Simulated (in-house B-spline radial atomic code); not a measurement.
# Db⁴⁺: excited configurations, part 2 of 2

Aim: the energies of several excited configurations of Db⁴⁺ above a reference configuration, each from its own self-consistent run.

Calculated with an in-house B-spline radial atomic code; Dirac-Coulomb Hartree-Fock. Aim: the energies of several excited configurations of Db⁴⁺ above a reference configuration, each from its own self-consistent run. Earlier steps stand in the parts before.

## (5) Run with [Xe] 4f14 5d9 5f14 6s2 6p6 6d1 7p1

Settings, as recorded:

```ini
Z = 105
electrons = 101.0
configuration = [Xe] 4f14 5d9 5f14 6s2 6p6 6d1 7p1
hamiltonian = dirac
method = hf
spin_polarised = False
nucleus = fermi
rms_radius = 5.959947587995139
mass_number = 268
atomic_mass = 268.125669
speed_of_light = 137.035999084
```

From the record:

```text
status: converged
scf [iteration, energy, orbital gradient]:
  - [1, -39677.9211041, 3.08]
  - [2, -39685.8788546, 0.285]
  - [3, -39687.6135118, 0.109]
  - [4, -39687.701251, 0.0442]
  - [5, -39687.7125319, 0.0113]
  - [6, -39687.7135438, 0.000977]
  - [7, -39687.7135524, 0.000445]
  - [8, -39687.713557, 9.96e-05]
  - [9, -39687.7135572, 2.29e-06]
  - [10, -39687.7135572, 6.06e-07]
energy [hartree]: {"total": -39687.7135572, "kinetic": 53035.8954002, "nuclear": -106401.929831, "coulomb": 14270.9235157, "exact_exchange": -592.602642331}
breit [hartree]: {"gaunt": 68.85461, "retardation": -7.102626, "frequency_dependence": -1.899842}
qed [hartree]: {"self_energy": 62.10192, "uehling": -19.4716, "wichmann_kroll": 1.179025}
recoil [hartree]: 0.0423065
total_with_corrections [hartree]: -39584.0097651
orbitals [hartree, bohr; first row names the columns]:
  - ["name", "occ", "eps", "<r>"]
  - ["1s1/2", 2.0, -5956.9657, 0.01106]
  - ["2s1/2", 2.0, -1183.4079, 0.045458]
  - ["2p1/2", 2.0, -1146.4287, 0.03598]
  - ["2p3/2", 4.0, -867.94712, 0.048117]
  - ["3s1/2", 2.0, -316.14041, 0.11939]
  - ["3p1/2", 2.0, -299.00933, 0.1112]
  - ["3p3/2", 4.0, -232.14029, 0.13278]
  - ["3d3/2", 4.0, -205.90738, 0.11376]
  - ["3d5/2", 6.0, -193.67598, 0.11984]
  - ["4s1/2", 2.0, -90.097222, 0.25689]
  - ["4p1/2", 2.0, -81.969905, 0.25332]
  - ["4p3/2", 4.0, -63.230757, 0.29264]
  - ["4d3/2", 4.0, -50.568944, 0.28566]
  - ["4d5/2", 6.0, -47.332794, 0.29678]
  - ["5s1/2", 2.0, -23.80446, 0.5189]
  - ["5p1/2", 2.0, -20.255469, 0.53189]
  - ["5p3/2", 4.0, -15.21761, 0.61142]
  - ["4f5/2", 6.0, -30.695205, 0.27731]
  - ["4f7/2", 8.0, -29.782007, 0.28253]
  - ["5d3/2", 3.6, -10.038655, 0.6597]
  - ["5d5/2", 5.4, -9.2820643, 0.68583]
  - ["5f5/2", 6.0, -3.2016558, 0.85209]
  - ["5f7/2", 8.0, -3.0655007, 0.87338]
  - ["6s1/2", 2.0, -5.4122982, 1.1051]
  - ["6p1/2", 2.0, -4.1532581, 1.1886]
  - ["6p3/2", 4.0, -3.1523008, 1.4057]
  - ["6d3/2", 0.4, -1.8111499, 1.8132]
  - ["6d5/2", 0.6, -1.745399, 1.8905]
  - ["7p1/2", 0.33333, -1.2973037, 2.8544]
  - ["7p3/2", 0.66667, -1.1480889, 3.2365]
sum_r [bohr^k]: {"-1": 1013.816, "1": 49.48664, "2": 52.42459}
energy_minus_base [hartree]: 7.66329929
energy_minus_base_with_corrections [hartree]: 7.65726035
```

It took 2.2 s on 1 thread, shared host.

## (6) Run with [Xe] 4f14 5d10 5f14 6s2 6p5 6d1 8g1

The settings differ from step 5 so:

```diff
@@ -2,3 +2,3 @@
 electrons = 101.0
-configuration = [Xe] 4f14 5d9 5f14 6s2 6p6 6d1 7p1
+configuration = [Xe] 4f14 5d10 5f14 6s2 6p5 6d1 8g1
 hamiltonian = dirac
```

From the record:

```text
status: converged
scf [iteration, energy, orbital gradient]:
  - [1, -39683.6699323, 3.09]
  - [2, -39691.2850009, 0.227]
  - [3, -39692.3458962, 0.104]
  - [4, -39692.4140253, 0.042]
  - [5, -39692.423502, 0.0105]
  - [6, -39692.4242914, 0.00079]
  - [7, -39692.4242977, 0.000345]
  - [8, -39692.4243003, 8.31e-05]
  - [9, -39692.4243004, 1.63e-06]
  - [10, -39692.4243004, 4.23e-07]
energy [hartree]: {"total": -39692.4243004, "kinetic": 53038.5495501, "nuclear": -106409.580331, "coulomb": 14272.5002181, "exact_exchange": -593.893737636}
breit [hartree]: {"gaunt": 68.8558, "retardation": -7.103169, "frequency_dependence": -1.899024}
qed [hartree]: {"self_energy": 62.09723, "uehling": -19.47038, "wichmann_kroll": 1.178942}
recoil [hartree]: 0.04228896
total_with_corrections [hartree]: -39588.7226067
orbitals [hartree, bohr; first row names the columns]:
  - ["name", "occ", "eps", "<r>"]
  - ["1s1/2", 2.0, -5956.873, 0.01106]
  - ["2s1/2", 2.0, -1183.2978, 0.045459]
  - ["2p1/2", 2.0, -1146.3186, 0.035981]
  - ["2p3/2", 4.0, -867.83788, 0.048118]
  - ["3s1/2", 2.0, -316.05835, 0.1194]
  - ["3p1/2", 2.0, -298.9236, 0.11121]
  - ["3p3/2", 4.0, -232.06081, 0.13279]
  - ["3d3/2", 4.0, -205.8251, 0.11376]
  - ["3d5/2", 6.0, -193.59533, 0.11984]
  - ["4s1/2", 2.0, -90.037669, 0.25691]
  - ["4p1/2", 2.0, -81.910786, 0.25335]
  - ["4p3/2", 4.0, -63.174458, 0.2927]
  - ["4d3/2", 4.0, -50.520228, 0.28543]
  - ["4d5/2", 6.0, -47.285046, 0.29654]
  - ["5s1/2", 2.0, -23.813905, 0.51997]
  - ["5p1/2", 2.0, -20.28489, 0.53359]
  - ["5p3/2", 4.0, -15.279088, 0.61402]
  - ["4f5/2", 6.0, -30.639613, 0.27744]
  - ["4f7/2", 8.0, -29.72674, 0.28267]
  - ["5d3/2", 4.0, -10.072632, 0.66278]
  - ["5d5/2", 6.0, -9.3233338, 0.68965]
  - ["5f5/2", 6.0, -3.3090746, 0.86506]
  - ["5f7/2", 8.0, -3.1794765, 0.88755]
  - ["6s1/2", 2.0, -5.5148859, 1.1124]
  - ["6p1/2", 1.6667, -4.3100466, 1.1996]
  - ["6p3/2", 3.3333, -3.3448423, 1.4176]
  - ["6d3/2", 0.4, -2.0148367, 1.8204]
  - ["6d5/2", 0.6, -1.9501089, 1.8951]
  - ["8g7/2", 0.44444, -0.19718157, 16.958]
  - ["8g9/2", 0.55556, -0.19728647, 16.945]
sum_r [bohr^k]: {"-1": 1013.889, "1": 62.99031, "2": 366.5203}
energy_minus_base [hartree]: 2.95255607
energy_minus_base_with_corrections [hartree]: 2.94441869
```

It took 2.6 s on 1 thread, shared host.

## (7) [Xe] 4f14 5d9 5f14 6s2 6p6 6d1 10p1

The settings differ from step 6 so:

```diff
@@ -2,3 +2,3 @@
 electrons = 101.0
-configuration = [Xe] 4f14 5d10 5f14 6s2 6p5 6d1 8g1
+configuration = [Xe] 4f14 5d9 5f14 6s2 6p6 6d1 10p1
 hamiltonian = dirac
```

From the record:

```text
status: converged
scf [iteration, energy, orbital gradient]:
  - [1, -39676.8536796, 3.08]
  - [2, -39685.1620593, 0.284]
  - [3, -39686.733333, 0.108]
  - [4, -39686.8181911, 0.0443]
  - [5, -39686.8293297, 0.0111]
  - [6, -39686.83027, 0.001]
  - [7, -39686.8302803, 0.000566]
  - [8, -39686.8302877, 9.38e-05]
  - [9, -39686.8302878, 1.67e-06]
  - [10, -39686.8302878, 4.38e-07]
energy [hartree]: {"total": -39686.8302878, "kinetic": 53034.8373071, "nuclear": -106375.799883, "coulomb": 14246.6942913, "exact_exchange": -592.562003576}
breit [hartree]: {"gaunt": 68.85326, "retardation": -7.102439, "frequency_dependence": -1.89978}
qed [hartree]: {"self_energy": 62.1017, "uehling": -19.47157, "wichmann_kroll": 1.179022}
recoil [hartree]: 0.04230553
total_with_corrections [hartree]: -39583.1277858
orbitals [hartree, bohr; first row names the columns]:
  - ["name", "occ", "eps", "<r>"]
  - ["1s1/2", 2.0, -5957.2137, 0.01106]
  - ["2s1/2", 2.0, -1183.6533, 0.045458]
  - ["2p1/2", 2.0, -1146.6746, 0.03598]
  - ["2p3/2", 4.0, -868.19241, 0.048117]
  - ["3s1/2", 2.0, -316.38419, 0.11939]
  - ["3p1/2", 2.0, -299.25309, 0.1112]
  - ["3p3/2", 4.0, -232.38394, 0.13278]
  - ["3d3/2", 4.0, -206.15133, 0.11376]
  - ["3d5/2", 6.0, -193.91988, 0.11984]
  - ["4s1/2", 2.0, -90.340283, 0.25689]
  - ["4p1/2", 2.0, -82.212859, 0.25332]
  - ["4p3/2", 4.0, -63.473654, 0.29264]
  - ["4d3/2", 4.0, -50.812089, 0.28565]
  - ["4d5/2", 6.0, -47.575932, 0.29678]
  - ["5s1/2", 2.0, -24.046253, 0.5189]
  - ["5p1/2", 2.0, -20.497146, 0.53189]
  - ["5p3/2", 4.0, -15.459176, 0.61141]
  - ["4f5/2", 6.0, -30.938428, 0.27731]
  - ["4f7/2", 8.0, -30.025248, 0.28253]
  - ["5d3/2", 3.6, -10.280328, 0.65962]
  - ["5d5/2", 5.4, -9.523769, 0.68573]
  - ["5f5/2", 6.0, -3.4419796, 0.85133]
  - ["5f7/2", 8.0, -3.3057711, 0.87249]
  - ["6s1/2", 2.0, -5.6478168, 1.1047]
  - ["6p1/2", 2.0, -4.3875782, 1.1878]
  - ["6p3/2", 4.0, -3.3838138, 1.4023]
  - ["6d3/2", 0.4, -2.0344297, 1.7873]
  - ["6d5/2", 0.6, -1.9678622, 1.8618]
  - ["10p1/2", 0.33333, -0.32572832, 11.398]
  - ["10p3/2", 0.66667, -0.30703218, 12.101]
sum_r [bohr^k]: {"-1": 1013.568, "1": 58.18794, "2": 198.3442}
energy_minus_base [hartree]: 8.54656865
energy_minus_base_with_corrections [hartree]: 8.53923961
```

Wall time 2.3 s (1 thread, shared host).

## (8) Energies above the reference

This closing draws on all 2 parts.

| net move | configuration | energy above the reference (eV) | with Breit, QED, recoil (eV) | largest <r> (bohr) |
| --- | --- | --- | --- | --- |
| 6p → 8g | [Xe] 4f14 5d10 5f14 6s2 6p5 6d1 8g1 | 80.343 | 80.122 | 17.0 |
| 5d → 7p | [Xe] 4f14 5d9 5f14 6s2 6p6 6d1 7p1 | 208.53 | 208.36 | 3.24 |
| 5d → 7d | [Xe] 4f14 5d9 5f14 6s2 6p6 6d1 7d1 | 218.74 | 218.54 | 4.29 |
| 5d → 10p | [Xe] 4f14 5d9 5f14 6s2 6p6 6d1 10p1 | 232.56 | 232.36 | 12.1 |
| 4f → 8f | [Xe] 4f13 5d10 5f14 6s2 6p6 6d1 8f1 | 775.67 | 775.86 | 9.69 |
| 4f → 10g | [Xe] 4f13 5d10 5f14 6s2 6p6 6d1 10g1 | 781.65 | 781.83 | 27.7 |

Quantum defects of the promoted electron, δ = n − ζ/√(−2ε) with ζ = 5 and ε its orbital energy in hartree:

| promotion | δ |
| --- | --- |
| 6p → 8g | 0.039 |
| 5d → 7p | 3.770 |
| 5d → 7d | 3.238 |
| 5d → 10p | 3.683 |
| 4f → 8f | 1.987 |
| 4f → 10g | 0.044 |

**Reading.** At the bottom stands 6p → 8g (80.343 eV), at the top 4f → 10g (781.65 eV). Koopmans' estimate of the ionisation threshold is 42.473 eV; 6 configurations exceed it by over 2 % and could autoionise. Of those tabulated, the defect is largest for 7p (3.77) and least for 8g (0.04): low angular momentum penetrates the core, high angular momentum stays outside it. Two partly filled shells share a symmetry and can mix in the average, which may lower the energy, for: 5d → 7p; 5d → 7d; 5d → 10p; 4f → 8f. These are averages over configurations, without correlation, not spectroscopic levels.
